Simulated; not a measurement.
# Sb3S2: one candidate of a structure search, part 4 of 4

The task: take a trial cell of Sb3S2 to zero force and stress.

DFT PBE, scalar-relativistic, plane waves, PAW. Earlier steps stand in the parts before.

## (5) Relaxation on the finer mesh

The end of the coarse run is made exact in the group found at a tolerance of 0.06 Å and reduced to its primitive cell.

Input file input.yaml:

```yaml
crystal:
  lattice:
    - [3.527739062, 0.0, 0.0]
    - [0.0, 3.527739062, 0.0]
    - [0.0, 0.0, 9.7151599205]
  atoms:
    - { symbol: Sb, position: [0.0, 0.0, 0.0] }
    - { symbol: Sb, position: [0.5, 0.0, 0.6107485684] }
    - { symbol: Sb, position: [0.0, 0.5, 0.3892514316] }
    - { symbol: S, position: [0.5, 0.0, 0.235533421] }
    - { symbol: S, position: [0.0, 0.5, 0.764466579] }
basis:
  ecutwfc: 420
kpoints:
  mp_grid: { grid: [10, 10, 4] }
hamiltonian:
  xc: pbe
scf:
  occupations: { method: gaussian, width: 0.1 }
output:
  forces: true
  stress: true
  eigenvalues: true
relax:
  adjacent_minimum: "off"
  f_tol: 0.01
  max_steps: 80
  cell: { stress_tol: 0.05 }
```

Started as:

```
$ dft run input.yaml --threads 1 --pin off --max-ram 2560MiB --backend cpu --events-out ev --progress --plain --runs-dir out
```

The log of the run:

```text
Warning: RAYON_NUM_THREADS=1 ignored (pool sized by the plan → 1); use --threads N
[... 9 set-up lines as earlier in the session ...]
Crystal: 5 atoms, lattice volume = 120.905 Å³
Basis set: ecut = 420 eV, 2349 PW (Γ), exchange–correlation on 48×48×144 points (8 copies of the dense FFT grid, shifted against one another)
Bands: 35, of which v1, the nominal top of the filled ones, is band 29 counted from 1 (28 counted from 0)
[... 2 set-up lines as earlier in the session ...]
k-points: 63 of 400 (time reversal used)
[... 8 set-up lines as earlier in the session ...]
SCF iter   1: F=—  HF=-21256.536976 eV  |F-HF|=—  |Δ(HF+E_count)|=         —  Δρ=3.30e-3  dr2=8.90e-2  ethr=1.77e-3  ⟨swp⟩=7.5  Hψ=9672  notcnv=0
preconditioner: auto → Kerker (q_TF=auto, 2.407 Å⁻¹)  [metal: Δε(μ)=0.013 eV  Ē_g=8.010 eV  σ=0.100 eV  W_gap=0.08  n_scr=26 (ndim 8)  ℏωp=17.5 eV  f_vac=0.000  D(μ)=2.17/eV (n_scr^D=8)]
SCF iter   2: F=—  HF=-21256.531639 eV  |F-HF|=—  |Δ(HF+E_count)|=   5.34e-3  Δρ=1.92e-3  dr2=3.36e-2  ethr=1.56e-4  ⟨swp⟩=1.0  Hψ=2709  notcnv=0
SCF iter   3: F=—  HF=-21256.529791 eV  |F-HF|=—  |Δ(HF+E_count)|=   1.85e-3  Δρ=7.69e-4  dr2=1.23e-3  ethr=5.90e-5  ⟨swp⟩=1.5  Hψ=2164  notcnv=0
SCF iter   4: F=—  HF=-21256.529483 eV  |F-HF|=—  |Δ(HF+E_count)|=   3.08e-4  Δρ=3.43e-4  dr2=2.40e-4  ethr=2.17e-6  ⟨swp⟩=2.4  Hψ=3936  notcnv=0
SCF iter   5: F=—  HF=-21256.529482 eV  |F-HF|=—  |Δ(HF+E_count)|=   3.04e-7  Δρ=1.58e-4  dr2=3.05e-5  ethr=4.20e-7  ⟨swp⟩=2.0  Hψ=3918  notcnv=0
SCF iter   6: F=—  HF=-21256.529659 eV  |F-HF|=—  |Δ(HF+E_count)|=   1.76e-4  Δρ=4.34e-5  dr2=3.10e-6  ethr=5.35e-8  ⟨swp⟩=2.0  Hψ=3919  notcnv=0
SCF iter   7: F=—  HF=-21256.529659 eV  |F-HF|=—  |Δ(HF+E_count)|=   7.20e-7  Δρ=1.19e-5  dr2=3.50e-7  ethr=5.44e-9  ⟨swp⟩=2.0  Hψ=3290  notcnv=0
SCF iter   8: F=-21256.529659 eV  HF=-21256.529660 eV  |F-HF|=2.23e-8  |Δ(HF+E_count)|=   1.44e-7  Δρ=7.07e-6  dr2=4.16e-8  ethr=1.75e-10  ⟨swp⟩=9.0  Hψ=9006  notcnv=0
SCF 1 converged in 8 iterations: F = -21256.529659 eV  dr2 = 4.16e-8
relax step   1: F+E_penalty+E_count = -21256.52965948 eV  Δ(F+E_penalty+E_count) = +0.000e0 eV  max|allowed force component| = 2.220e-1 eV/Å  Δτ_max = 0.0000 Å  P = +0.362 GPa  Ω = 120.905 Å³  (8 SCF iters, dr2 threshold 1.00e-7 eV, accepted)
Crystal: 5 atoms, lattice volume = 122.813 Å³
Basis set: ecut = 420 eV, 2397 PW (Γ), exchange–correlation on 48×48×144 points (8 copies of the dense FFT grid, shifted against one another)
[... 2 set-up lines as earlier in the session ...]
iter 1 solved again at ethr=5.18e-6 eV; its pass at ethr=3.10e-3 eV (dr2=2.95e-3 eV) is discarded
SCF iter   1: F=—  HF=-21256.543755 eV  |F-HF|=—  |Δ(HF+E_count)|=         —  Δρ=2.09e-3  dr2=2.90e-3  ethr=5.18e-6  ⟨swp⟩=1.2  Hψ=13107  notcnv=0
preconditioner: auto → Kerker (q_TF=auto, 2.401 Å⁻¹)  [metal: Δε(μ)=0.027 eV  Ē_g=7.945 eV  σ=0.100 eV  W_gap=0.15  n_scr=26 (ndim 8)  ℏωp=17.4 eV  f_vac=0.000  D(μ)=2.39/eV (n_scr^D=8)]
SCF iter   2: F=—  HF=-21256.544194 eV  |F-HF|=—  |Δ(HF+E_count)|=   4.39e-4  Δρ=1.25e-3  dr2=1.12e-3  ethr=5.09e-6  ⟨swp⟩=1.0  Hψ=2205  notcnv=0
SCF iter   3: F=—  HF=-21256.544609 eV  |F-HF|=—  |Δ(HF+E_count)|=   4.15e-4  Δρ=1.63e-4  dr2=4.55e-5  ethr=1.97e-6  ⟨swp⟩=2.6  Hψ=3018  notcnv=0
SCF iter   4: F=—  HF=-21256.544688 eV  |F-HF|=—  |Δ(HF+E_count)|=   7.97e-5  Δρ=4.22e-5  dr2=3.15e-6  ethr=7.99e-8  ⟨swp⟩=2.4  Hψ=3431  notcnv=0
SCF iter   5: F=-21256.544689 eV  HF=-21256.544689 eV  |F-HF|=7.35e-9  |Δ(HF+E_count)|=   2.80e-7  Δρ=9.86e-6  dr2=1.82e-7  ethr=8.77e-10  ⟨swp⟩=6.7  Hψ=9808  notcnv=0
SCF 2 converged in 5 iterations: F = -21256.544689 eV  dr2 = 1.82e-7
relax step   2: F+E_penalty+E_count = -21256.54468869 eV  Δ(F+E_penalty+E_count) = -1.503e-2 eV  max|allowed force component| = 1.523e-1 eV/Å  Δτ_max = 0.1010 Å  P = -0.679 GPa  Ω = 122.813 Å³  energy of the carried Pulay correction = -3.368e-4 eV  (5 SCF iters, dr2 threshold 5.00e-7 eV, accepted)
Crystal: 5 atoms, lattice volume = 121.532 Å³
Basis set: ecut = 420 eV, 2373 PW (Γ), exchange–correlation on 48×48×144 points (8 copies of the dense FFT grid, shifted against one another)
iter 1 solved again at ethr=2.54e-6 eV; its pass at ethr=3.10e-3 eV (dr2=1.45e-3 eV) is discarded
SCF iter   1: F=—  HF=-21256.560707 eV  |F-HF|=—  |Δ(HF+E_count)|=         —  Δρ=9.51e-4  dr2=1.30e-3  ethr=2.54e-6  ⟨swp⟩=2.2  Hψ=12057  notcnv=0
preconditioner: auto → Kerker (q_TF=auto, 2.405 Å⁻¹)  [metal: Δε(μ)=0.002 eV  Ē_g=7.986 eV  σ=0.100 eV  W_gap=0.01  n_scr=26 (ndim 8)  ℏωp=17.5 eV  f_vac=0.000  D(μ)=2.55/eV (n_scr^D=18)]
SCF iter   2: F=—  HF=-21256.560626 eV  |F-HF|=—  |Δ(HF+E_count)|=   8.13e-5  Δρ=5.60e-4  dr2=4.56e-4  ethr=2.29e-6  ⟨swp⟩=1.0  Hψ=2205  notcnv=0
SCF iter   3: F=—  HF=-21256.560700 eV  |F-HF|=—  |Δ(HF+E_count)|=   7.45e-5  Δρ=8.63e-5  dr2=1.37e-5  ethr=8.00e-7  ⟨swp⟩=1.7  Hψ=2770  notcnv=0
SCF iter   4: F=—  HF=-21256.560702 eV  |F-HF|=—  |Δ(HF+E_count)|=   1.02e-6  Δρ=2.86e-5  dr2=1.73e-6  ethr=2.41e-8  ⟨swp⟩=2.3  Hψ=2868  notcnv=0
SCF iter   5: F=-21256.560702 eV  HF=-21256.560702 eV  |F-HF|=1.07e-7  |Δ(HF+E_count)|=   2.56e-7  Δρ=8.77e-6  dr2=3.24e-7  ethr=8.77e-10  ⟨swp⟩=5.4  Hψ=8520  notcnv=0
SCF 3 converged in 5 iterations: F = -21256.560702 eV  dr2 = 3.24e-7
relax step   3: F+E_penalty+E_count = -21256.56070166 eV  Δ(F+E_penalty+E_count) = -1.601e-2 eV  max|allowed force component| = 8.255e-2 eV/Å  Δτ_max = 0.0374 Å  P = -0.233 GPa  Ω = 121.532 Å³  energy of the carried Pulay correction = -1.114e-4 eV  (5 SCF iters, dr2 threshold 5.00e-7 eV, accepted)
Crystal: 5 atoms, lattice volume = 120.858 Å³
Basis set: ecut = 420 eV, 2365 PW (Γ), exchange–correlation on 48×48×144 points (8 copies of the dense FFT grid, shifted against one another)
iter 1 solved again at ethr=1.18e-5 eV; its pass at ethr=3.10e-3 eV (dr2=6.70e-3 eV) is discarded
SCF iter   1: F=—  HF=-21256.564998 eV  |F-HF|=—  |Δ(HF+E_count)|=         —  Δρ=9.16e-4  dr2=6.53e-3  ethr=1.18e-5  ⟨swp⟩=2.0  Hψ=10745  notcnv=0
preconditioner: auto → Kerker (q_TF=auto, 2.407 Å⁻¹)  [metal: Δε(μ)=0.026 eV  Ē_g=8.016 eV  σ=0.100 eV  W_gap=0.14  n_scr=26 (ndim 8)  ℏωp=17.6 eV  f_vac=0.000  D(μ)=2.43/eV (n_scr^D=10)]
SCF iter   2: F=—  HF=-21256.564551 eV  |F-HF|=—  |Δ(HF+E_count)|=   4.47e-4  Δρ=5.38e-4  dr2=2.38e-3  ethr=1.14e-5  ⟨swp⟩=1.0  Hψ=2205  notcnv=0
SCF iter   3: F=—  HF=-21256.564305 eV  |F-HF|=—  |Δ(HF+E_count)|=   2.46e-4  Δρ=1.20e-4  dr2=4.94e-5  ethr=4.18e-6  ⟨swp⟩=1.1  Hψ=2209  notcnv=0
SCF iter   4: F=—  HF=-21256.564457 eV  |F-HF|=—  |Δ(HF+E_count)|=   1.52e-4  Δρ=5.65e-5  dr2=8.27e-6  ethr=8.67e-8  ⟨swp⟩=2.4  Hψ=3912  notcnv=0
SCF iter   5: F=—  HF=-21256.564458 eV  |F-HF|=—  |Δ(HF+E_count)|=   1.03e-6  Δρ=1.58e-5  dr2=6.36e-7  ethr=1.45e-8  ⟨swp⟩=2.1  Hψ=2920  notcnv=0
SCF iter   6: F=-21256.564458 eV  HF=-21256.564458 eV  |F-HF|=1.18e-8  |Δ(HF+E_count)|=   2.41e-7  Δρ=6.52e-6  dr2=8.38e-8  ethr=7.47e-10  ⟨swp⟩=4.8  Hψ=7976  notcnv=0
SCF 4 converged in 6 iterations: F = -21256.564458 eV  dr2 = 8.38e-8
relax step   4: F+E_penalty+E_count = -21256.56445816 eV  Δ(F+E_penalty+E_count) = -3.757e-3 eV  max|allowed force component| = 5.398e-2 eV/Å  Δτ_max = 0.0182 Å  P = +0.098 GPa  Ω = 120.858 Å³  energy of the carried Pulay correction = +8.285e-6 eV  (6 SCF iters, dr2 threshold 4.26e-7 eV, accepted)
Crystal: 5 atoms, lattice volume = 121.048 Å³
iter 1 solved again at ethr=6.15e-5 eV; its pass at ethr=3.10e-3 eV (dr2=3.50e-2 eV) is discarded
SCF iter   1: F=—  HF=-21256.571018 eV  |F-HF|=—  |Δ(HF+E_count)|=         —  Δρ=1.93e-3  dr2=3.54e-2  ethr=6.15e-5  ⟨swp⟩=1.0  Hψ=11118  notcnv=0
preconditioner: auto → Kerker (q_TF=auto, 2.406 Å⁻¹)  [metal: Δε(μ)=0.035 eV  Ē_g=8.022 eV  σ=0.100 eV  W_gap=0.19  n_scr=26 (ndim 8)  ℏωp=17.5 eV  f_vac=0.000  D(μ)=2.14/eV (n_scr^D=4)]
SCF iter   2: F=—  HF=-21256.568781 eV  |F-HF|=—  |Δ(HF+E_count)|=   2.24e-3  Δρ=1.15e-3  dr2=1.39e-2  ethr=6.15e-5  ⟨swp⟩=1.0  Hψ=2205  notcnv=0
SCF iter   3: F=—  HF=-21256.567398 eV  |F-HF|=—  |Δ(HF+E_count)|=   1.38e-3  Δρ=2.59e-4  dr2=2.80e-4  ethr=2.44e-5  ⟨swp⟩=1.1  Hψ=2209  notcnv=0
SCF iter   4: F=—  HF=-21256.567385 eV  |F-HF|=—  |Δ(HF+E_count)|=   1.28e-5  Δρ=1.26e-4  dr2=4.54e-5  ethr=4.91e-7  ⟨swp⟩=1.6  Hψ=2412  notcnv=0
SCF iter   5: F=—  HF=-21256.567647 eV  |F-HF|=—  |Δ(HF+E_count)|=   2.63e-4  Δρ=3.48e-5  dr2=3.23e-6  ethr=7.96e-8  ⟨swp⟩=2.4  Hψ=3431  notcnv=0
SCF iter   6: F=—  HF=-21256.567648 eV  |F-HF|=—  |Δ(HF+E_count)|=   9.61e-7  Δρ=1.61e-5  dr2=4.23e-7  ethr=5.66e-9  ⟨swp⟩=2.6  Hψ=3645  notcnv=0
SCF iter   7: F=-21256.567649 eV  HF=-21256.567649 eV  |F-HF|=5.17e-9  |Δ(HF+E_count)|=   1.56e-7  Δρ=4.79e-6  dr2=5.84e-8  ethr=3.57e-10  ⟨swp⟩=4.9  Hψ=7595  notcnv=0
SCF 5 converged in 7 iterations: F = -21256.567649 eV  dr2 = 5.84e-8
relax step   5: F+E_penalty+E_count = -21256.56764852 eV  Δ(F+E_penalty+E_count) = -3.190e-3 eV  max|allowed force component| = 3.953e-2 eV/Å  Δτ_max = 0.0382 Å  P = +0.086 GPa  Ω = 121.048 Å³  energy of the carried Pulay correction = -2.551e-5 eV  (7 SCF iters, dr2 threshold 2.03e-7 eV, accepted)
Crystal: 5 atoms, lattice volume = 121.138 Å³
iter 1 solved again at ethr=8.00e-8 eV; its pass at ethr=3.10e-3 eV (dr2=4.56e-5 eV) is discarded
SCF iter   1: F=—  HF=-21256.567803 eV  |F-HF|=—  |Δ(HF+E_count)|=         —  Δρ=1.89e-4  dr2=5.04e-5  ethr=8.00e-8  ⟨swp⟩=3.0  Hψ=11410  notcnv=0
preconditioner: auto → Kerker (q_TF=auto, 2.406 Å⁻¹)  [metal: Δε(μ)=0.009 eV  Ē_g=8.028 eV  σ=0.100 eV  W_gap=0.05  n_scr=26 (ndim 8)  ℏωp=17.5 eV  f_vac=0.000  D(μ)=2.22/eV (n_scr^D=8)]
SCF iter   2: F=—  HF=-21256.568060 eV  |F-HF|=—  |Δ(HF+E_count)|=   2.58e-4  Δρ=1.09e-4  dr2=1.76e-5  ethr=8.00e-8  ⟨swp⟩=1.0  Hψ=2207  notcnv=0
SCF iter   3: F=—  HF=-21256.568060 eV  |F-HF|=—  |Δ(HF+E_count)|=   6.56e-7  Δρ=2.00e-5  dr2=8.45e-7  ethr=3.08e-8  ⟨swp⟩=1.3  Hψ=2343  notcnv=0
SCF iter   4: F=-21256.568060 eV  HF=-21256.568060 eV  |F-HF|=1.10e-8  |Δ(HF+E_count)|=   6.55e-8  Δρ=5.62e-6  dr2=4.25e-8  ethr=1.71e-10  ⟨swp⟩=3.9  Hψ=10165  notcnv=0
SCF 6 converged in 4 iterations: F = -21256.568060 eV  dr2 = 4.25e-8
relax step   6: F+E_penalty+E_count = -21256.56805974 eV  Δ(F+E_penalty+E_count) = -4.112e-4 eV  max|allowed force component| = 5.180e-3 eV/Å  Δτ_max = 0.0084 Å  P = +0.076 GPa  Ω = 121.138 Å³  energy of the carried Pulay correction = -4.156e-5 eV  (4 SCF iters, dr2 threshold 9.77e-8 eV, accepted)
Crystal: 5 atoms, lattice volume = 121.294 Å³
iter 1 solved again at ethr=1.71e-8 eV; its pass at ethr=3.10e-3 eV (dr2=9.77e-6 eV) is discarded
SCF iter   1: F=—  HF=-21256.567814 eV  |F-HF|=—  |Δ(HF+E_count)|=         —  Δρ=4.97e-5  dr2=7.62e-6  ethr=1.71e-8  ⟨swp⟩=3.1  Hψ=11453  notcnv=0
preconditioner: auto → Kerker (q_TF=auto, 2.406 Å⁻¹)  [metal: Δε(μ)=0.015 eV  Ē_g=8.021 eV  σ=0.100 eV  W_gap=0.08  n_scr=26 (ndim 8)  ℏωp=17.5 eV  f_vac=0.000  D(μ)=2.22/eV (n_scr^D=8)]
SCF iter   2: F=—  HF=-21256.568074 eV  |F-HF|=—  |Δ(HF+E_count)|=   2.60e-4  Δρ=2.97e-5  dr2=2.63e-6  ethr=1.34e-8  ⟨swp⟩=1.0  Hψ=2207  notcnv=0
SCF iter   3: F=—  HF=-21256.568074 eV  |F-HF|=—  |Δ(HF+E_count)|=   4.41e-7  Δρ=6.95e-6  dr2=1.68e-7  ethr=4.61e-9  ⟨swp⟩=1.7  Hψ=2299  notcnv=0
SCF iter   4: F=-21256.568074 eV  HF=-21256.568074 eV  |F-HF|=5.22e-9  |Δ(HF+E_count)|=   5.53e-9  Δρ=2.96e-6  dr2=2.01e-8  ethr=4.53e-11  ⟨swp⟩=5.1  Hψ=7419  notcnv=0
SCF 7 converged in 4 iterations: F = -21256.568074 eV  dr2 = 2.01e-8
relax step   7: F+E_penalty+E_count = -21256.56807397 eV  Δ(F+E_penalty+E_count) = -1.423e-5 eV  max|allowed force component| = 9.796e-4 eV/Å  Δτ_max = 0.0010 Å  P = -0.012 GPa  Ω = 121.294 Å³  energy of the carried Pulay correction = -6.923e-5 eV  (4 SCF iters, dr2 threshold 2.58e-8 eV, accepted)
[... 1 set-up line as earlier in the session ...]
iter 1 solved again at ethr=4.15e-7 eV; its pass at ethr=3.10e-3 eV (dr2=2.37e-4 eV) is discarded
SCF iter   1: F=—  HF=-21256.567861 eV  |F-HF|=—  |Δ(HF+E_count)|=         —  Δρ=3.26e-5  dr2=1.67e-7  ethr=4.15e-7  ⟨swp⟩=3.0  Hψ=14885  notcnv=0
eigensolver tolerance schedule: the retry pair's looser diagonalisation over-reported the residual by 1418.18 of it (diagonalisation noise at 0.23 of the residual, at the tolerance the schedule requests for it); recorded, not acted on — ethr = c·dr2/N_el stays at c = 1.0e-1
preconditioner: auto → Kerker (q_TF=auto, 2.406 Å⁻¹)  [metal: Δε(μ)=0.014 eV  Ē_g=8.021 eV  σ=0.100 eV  W_gap=0.08  n_scr=26 (ndim 8)  ℏωp=17.5 eV  f_vac=0.000  D(μ)=2.22/eV (n_scr^D=8)]
SCF iter   2: F=—  HF=-21256.568121 eV  |F-HF|=—  |Δ(HF+E_count)|=   2.61e-4  Δρ=1.75e-5  dr2=5.06e-8  ethr=2.92e-10  ⟨swp⟩=2.8  Hψ=4261  notcnv=0
SCF iter   3: F=—  HF=-21256.568122 eV  |F-HF|=—  |Δ(HF+E_count)|=   2.77e-7  Δρ=1.71e-6  dr2=3.22e-9  ethr=8.88e-11  ⟨swp⟩=2.0  Hψ=3620  notcnv=0
SCF iter   4: F=—  HF=-21256.568122 eV  |F-HF|=—  |Δ(HF+E_count)|=  7.93e-10  Δρ=7.02e-7  dr2=9.30e-10  ethr=5.64e-12  ⟨swp⟩=2.9  Hψ=4207  notcnv=0
SCF iter   5: F=—  HF=-21256.568122 eV  |F-HF|=—  |Δ(HF+E_count)|=  1.60e-10  Δρ=1.89e-7  dr2=1.21e-10  ethr=1.63e-12  ⟨swp⟩=2.4  Hψ=2775  notcnv=0
SCF iter   6: F=-21256.568122 eV  HF=-21256.568122 eV  |F-HF|=0.00e0  |Δ(HF+E_count)|=  1.46e-11  Δρ=7.64e-8  dr2=7.11e-12  ethr=1.00e-12  ⟨swp⟩=4.6  Hψ=7010  notcnv=0
SCF 8 converged in 6 iterations: F = -21256.568122 eV  dr2 = 7.11e-12
relax step   8: F+E_penalty+E_count = -21256.56812165 eV  Δ(F+E_penalty+E_count) = -4.767e-5 eV  max|allowed force component| = 9.303e-4 eV/Å  Δτ_max = 0.0000 Å  P = -0.013 GPa  Ω = 121.294 Å³  stress off target by 1.53e-2 GPa  SCF on the basis re-selected at this cell (its energy is not comparable with the rows above)  (6 SCF iters)
basis re-selected at this cell: Δ(F+E_penalty+E_count) = -4.767e-5 eV, ΔP = -0.001 GPa vs the last step (what re-selecting the basis moved, of the pressure what is left beyond the Pulay correction that the steps carried, after the strain that the cell walked since its last selection, with what the two solves' SCF thresholds leave and, on support functions, any second-order correction that the steps lacked; it is no measure of the basis error at this ecutwfc). This SCF's stress stands 1.53e-2 GPa from its target on what of the cell is left free (relax.cell.stress_tol is 5.00e-2 GPa) and its largest allowed force component is 9.30e-4 eV/Å (relax.f_tol is 1.00e-2 eV/Å): within both
SCF converged after 6 iterations
Free energy (F): -21256.568122 eV
Harris-Foulkes:  -21256.568122 eV  (|F-HF|=0.00e0)
Internal energy: -21256.557033 eV  (E = F + TS)
E sigma→0 (E₀):  -21256.562577 eV
Entropy (-TS):   -0.011089 eV (-2.218 meV/atom)
Fermi energy:    9.955752 eV
--- Per-component energies (eV) ---
  E_band       = -480.985388
  E_kinetic    = 829.063321
  E_local      = -5048.644040  (includes V_loc(G=0)·N_el)
  E_nonlocal   = 1141.472196
  E_hartree    = 2272.312525
  E_xc         = -608.282352
  E_vxc        = -461.820993  (∫ρ·V_xc dr)
  E_paw        = -14922.357203  (= ΣΔE_a)
  E_vpaw       = -1485.680959  (= ΣTr[D̂ρ^β])
  E_aug_tail   = -0.000001  (compensation charges beyond the density's cutoff)
  E_ewald      = -4920.121479
  E_smearing   = -0.011089  (= −TS)
  E_closure    = -0.000000  (closes the sum)
  Σ components = -21256.568122   (vs F -21256.568122, Δ=0.00e0)
--- Forces (eV/Å), atoms counted from 1 ---
  atom   1  Sb     0.00000000     0.00000000    -0.00000000
  atom   2  Sb     0.00000000    -0.00000000     0.00093025
  atom   3  Sb     0.00000000     0.00000000    -0.00093025
  atom   4  S     -0.00000000     0.00000000    -0.00032759
  atom   5  S     -0.00000000    -0.00000000     0.00032759
  max |Σ_I F_I| component: 8.33e-17 eV/Å
--- Stress (GPa, compression-positive) ---
       -0.015334       0.000000       0.000000
        0.000000      -0.015334      -0.000000
        0.000000      -0.000000      -0.007895
  P = ⅓ Tr σ = -0.0129 GPa (-0.129 kbar)
--- Band table (eV; the first three rows and the last of 63) ---
  k-point 0: bands = ["-19.7840", "-19.7694", "-19.7325", "-19.7245", "-19.7245", "-19.7225", "-19.7150", "-19.7065", "-19.6856", "-19.6856", "-19.4200", "-19.3760", "-19.3760", "-19.3491", "-19.2977", "-4.8413", "-4.4320", "-1.4010", "0.7473", "1.5540", "6.4834", "7.1790", "7.1790", "7.3797", "7.5343", "7.5343", "9.2479", "11.2626", "11.3394", "11.3394", "12.4686", "13.1261", "13.1261", "13.7174", "14.1100"]
  k-point 1: bands = ["-19.7840", "-19.7694", "-19.7325", "-19.7245", "-19.7245", "-19.7225", "-19.7150", "-19.7065", "-19.6856", "-19.6856", "-19.4200", "-19.3760", "-19.3760", "-19.3491", "-19.2977", "-4.8002", "-4.4943", "-1.1963", "0.1542", "2.0928", "6.0508", "7.2088", "7.2088", "7.4935", "7.4935", "7.8106", "9.0015", "11.4844", "11.5016", "11.5016", "12.3982", "12.7154", "12.7154", "13.8210", "14.4214"]
  k-point 2: bands = ["-19.7840", "-19.7694", "-19.7325", "-19.7245", "-19.7245", "-19.7225", "-19.7150", "-19.7065", "-19.6856", "-19.6856", "-19.4200", "-19.3760", "-19.3760", "-19.3491", "-19.2977", "-4.7324", "-4.5825", "-0.7614", "-0.4869", "2.4704", "5.7125", "7.2501", "7.2501", "7.4414", "7.4414", "8.3060", "8.5905", "11.7631", "11.7896", "11.7896", "12.2437", "12.2679", "12.2679", "13.9805", "14.2855"]
  k-point 62: bands = ["-19.7524", "-19.7524", "-19.7520", "-19.7386", "-19.7031", "-19.7031", "-19.7005", "-19.6872", "-19.6856", "-19.6856", "-19.3933", "-19.3899", "-19.3899", "-19.3254", "-19.2715", "-2.4968", "-2.4968", "1.8894", "1.8894", "2.0077", "3.6436", "3.9360", "4.5690", "5.0734", "5.9892", "5.9892", "7.4270", "8.2903", "8.2903", "8.3835", "10.3079", "10.3079", "10.5937", "11.3228", "12.2054"]
--- Relaxed structure (7 steps of the walk, 7 accepted, 1 SCFs on fresh bases) ---
  F+E_penalty+E_count = -21256.56812165 eV   max|allowed force component| = 9.303e-4 eV/Å   (the final SCF, on the basis selected at the relaxed cell)
  cell:  # Å, volume = 121.2943 Å³
    - [3.463457398868115, 0.0, 4.946429456482877e-33]
    - [-1.3740081823563548e-34, 3.463457398868115, 0.0]
    - [1.3622139381805287e-32, 0.0, 10.111619871952046]
  atoms:
    - { symbol: Sb, position: [-2.7296944452792916e-33, 0.0, 3.5711681334578126e-20] }
    - { symbol: Sb, position: [0.5, 0.0, 0.6184195320876446] }
    - { symbol: Sb, position: [2.1837555562234337e-33, 0.5, 0.3815804679123554] }
    - { symbol: S, position: [0.5, 0.0, 0.23580495081462435] }
    - { symbol: S, position: [-2.9480700009016343e-33, 0.5, 0.7641950491853755] }
```

Wall time 3.2 min (1 thread of Arm Neoverse V2, shared host); peak memory 0.46 GiB.

The steps of the relaxation:

| step | E - E(step 1) (eV/cell) | largest force component (eV/Å) | pressure (GPa) | volume (Å³) |
| --- | --- | --- | --- | --- |
| 1 | 0.0000 | 0.2220 | 0.36 | 120.90 |
| 2 | -0.0150 | 0.1523 | -0.68 | 122.81 |
| 3 | -0.0310 | 0.0826 | -0.23 | 121.53 |
| 4 | -0.0348 | 0.0540 | 0.10 | 120.86 |
| 5 | -0.0380 | 0.0395 | 0.09 | 121.05 |
| 6 | -0.0384 | 0.0052 | 0.08 | 121.14 |
| 7 | -0.0384 | 0.0010 | -0.01 | 121.29 |
| 8 | -0.0385 | 0.0009 | -0.01 | 121.29 |

Step 1 is the start. Step 8 repeats the geometry before it on a plane-wave basis chosen anew for that cell, so its energy need not be comparable with the rows above.

|  | before | after | change |
| --- | --- | --- | --- |
| a (Å) | 3.528 | 3.463 | -1.8 % |
| b (Å) | 3.528 | 3.463 | -1.8 % |
| c (Å) | 9.715 | 10.112 | +4.1 % |
| volume (Å³/atom) | 24.18 | 24.26 | +0.3 % |
| shortest distance (Å) | 2.889 | 2.858 | -1.1 % |
| space group (0.01 Å) | P-4m2 | P-4m2 | same |

The run keeps the 8 symmetry operations of the start, so it could not have lowered the symmetry.

## (6) Results

The summary covers parts 1 to 4. Changes of volume or cell count from the first structure of part 1.

| quantity | value |
| --- | --- |
| symmetry at the end (tolerance 0.05 Å) | space group P-4m2 (No. 115) |
| conventional cell | a = 3.463 Å, b = 3.463 Å, c = 10.112 Å, α = 90.00°, β = 90.00°, γ = 90.00° |
| volume | 24.26 Å³/atom |
| energy over the elements | +0.20 eV/atom |
| gap on the mesh | none (metal) |

The space group P-4m2 (No. 115) is kept, and the volume per atom grows by 2.5 % from the first guess. With a positive formation energy it can't be a ground state. No finished test with a distortion of lower symmetry is shown, so the end may be a saddle point. The runs treat Sb without spin-orbit coupling. Spin polarisation is off in the runs that give these values; a magnetic solution could lie lower.
